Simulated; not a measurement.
# Cu3Te2: one candidate structure, part 3 of 3

Aim: relax Cu3Te2 from this start, structure listed in a database for this formula (P4mm, No. 99), and see where it ends.

DFT r2SCAN, scalar-relativistic, plane waves, PAW. Earlier steps stand in the parts before.

**4. Changing settings: mp_grid.shift [0.5, 0.5, 0.5], xc lda, ecutwfc left out**

Input file input.yaml:

```yaml
crystal:
  lattice:
    - [4.0569932117, 0.0, 0.0]
    - [0.0, 4.0569932117, 0.0]
    - [0.0, 0.0, 5.9586091226]
  atoms:
    - { symbol: Cu, position: [0.5, 0.0, 0.9938405709] }
    - { symbol: Cu, position: [0.0, 0.5, 0.9938405709] }
    - { symbol: Cu, position: [0.0, 0.0, 0.271956268] }
    - { symbol: Te, position: [0.0, 0.0, 0.7213798244] }
    - { symbol: Te, position: [0.5, 0.5, 0.2889827658] }
kpoints:
  mp_grid: { grid: [10, 10, 6], shift: [0.5, 0.5, 0.5] }
hamiltonian:
  xc: lda
scf:
  occupations: { method: gaussian, width: 0.1 }
output:
  forces: true
  eigenvalues: true
  stress: true
```

The run is started by

```
dft run input.yaml --threads 4 --pin off --max-ram 10240MiB --backend cpu --events-out ev --progress --plain --runs-dir out
```

The program printed (excerpt; [...] marks lines left out):

```text
Warning: RAYON_NUM_THREADS=4 ignored (pool sized by the plan → 4); use --threads N
[...]
Pseudopotentials: kind: paw
Pseudopotential: Cu, paw, valence charge 19, recommended cutoff 420 eV (normal), Cu.paw
Pseudopotential: Te, paw, valence charge 16, recommended cutoff 420 eV (normal), Te.paw
Functional definition: SPW92
[...]
Crystal: 5 atoms, lattice volume = 98.074 Å³
Basis set: ecut = 420 eV, 1923 PW (Γ)
[...]
  atom   2  Cu    -0.00000000     0.00000000     0.08774673
  atom   3  Cu    -0.00000000     0.00000000    -0.10139783
  atom   4  Te     0.00000000     0.00000000     0.08344805
  atom   5  Te    -0.00000000     0.00000000    -0.15749787
[...]
--- Stress (GPa, compression-positive) ---
       -5.533141       0.000000       0.000000
        0.000000      -5.533141       0.000000
        0.000000       0.000000      -5.145672
  P = ⅓ Tr σ = -5.4040 GPa (-54.040 kbar)
--- Band table (eV; the first three rows and the last of 45) ---
[...]
```

It took 9 s on 4 threads of Intel Xeon Platinum 8259CL at 2.50GHz (Skylake/Cascade Lake), shared host; peak memory 0.55 GiB.

| run | ending | energy change | pressure (GPa) | gap (eV) | force (eV/Å) | cycles | time |
| --- | --- | --- | --- | --- | --- | --- | --- |
| step 3 | converged | - | 0.0 | 0.00 | 0.00 | - | 2.8 min |
| variant | converged | not comparable | -5.4 | 0.00 | 0.16 | 8 | 9 s |

Total energies don't compare across a change of functional; the pressure goes from 0.0 to -5.4 GPa and the largest force goes from 0.00 to 0.16 eV/Å. The k-point mesh and cutoff changed too.

**5. Results**

This closing draws on all 3 parts. Changes of volume or cell count from the first structure of part 1.

Formation energies count from the elements, computed with the same settings in runs not shown here.

| quantity | value |
| --- | --- |
| cell | a = 4.057 Å, b = 4.057 Å, c = 5.959 Å, α = 90.00°, β = 90.00°, γ = 90.00° |
| space group | P4mm (No. 99) |
| volume | 19.61 Å³/atom |
| gap on the mesh | none (metal) |
| formation energy from the elements | -0.045 eV/atom |

**Reading.** The space group stayed P4mm, and from the first guess the volume went from 19.55 to 19.61 Å³/atom. With -0.04 eV/atom it lies under the elements, which doesn't yet make it stable against other compounds of them. Spin-orbit coupling is left out for Te.
